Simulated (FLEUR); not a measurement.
## Ti3Se: equation of state with LDA

The system is Ti3Se.

```xyz
4
Lattice="3.1974 0.0000 0.0000 -1.5987 2.7691 0.0000 0.0000 0.0000 7.9427" Properties=species:S:1:pos:R:3 pbc="T T T"
Se    0.0000    0.0000    0.0000
Ti    1.5987    0.9230    3.9714
Ti    0.0000    1.8460    6.1390
Ti    0.0000    1.8460    1.8038
```

The cell comes from a database or a generator and needn't be the stable form of this composition.

```
Program                  : FLEUR MaX-R8.1 (later development tree)
Task                     : equation of state
Functional               : LDA
Potentials or basis      : all-electron
Basis                    : FLAPW
Kmax                     : 4.47 1/bohr
k mesh                   : 10 × 10 × 4
Occupations              : fermi-dirac, width 0.05 eV
Spin                     : no spin polarisation
Gmax                     : 13.9 1/bohr
Muffin-tin radii         : Se 2.19, Ti 2.19 bohr
lmax                     : Se 9, Ti 9
lnonsphr                 : Se 9, Ti 9
Local orbitals a species : Se 4, Ti 5
```

- Equilibrium volume: 16.39 Å³/atom (rough: see the caveat)
- Bulk modulus at fixed shape and positions: 133 GPa (rough)

Energy against volume, from the lowest point:
```csv
volume (Å³/atom),energy (meV/atom)
16.526,0.00
16.878,5.27
17.581,31.39
18.284,74.78
18.636,101.87
```

Caveat: the minimum lies near or beyond the end of the volumes run; the cell was scaled at fixed shape and fractional positions, which overstates the stiffness of a crystal with free parameters, most of all of layers and chains.
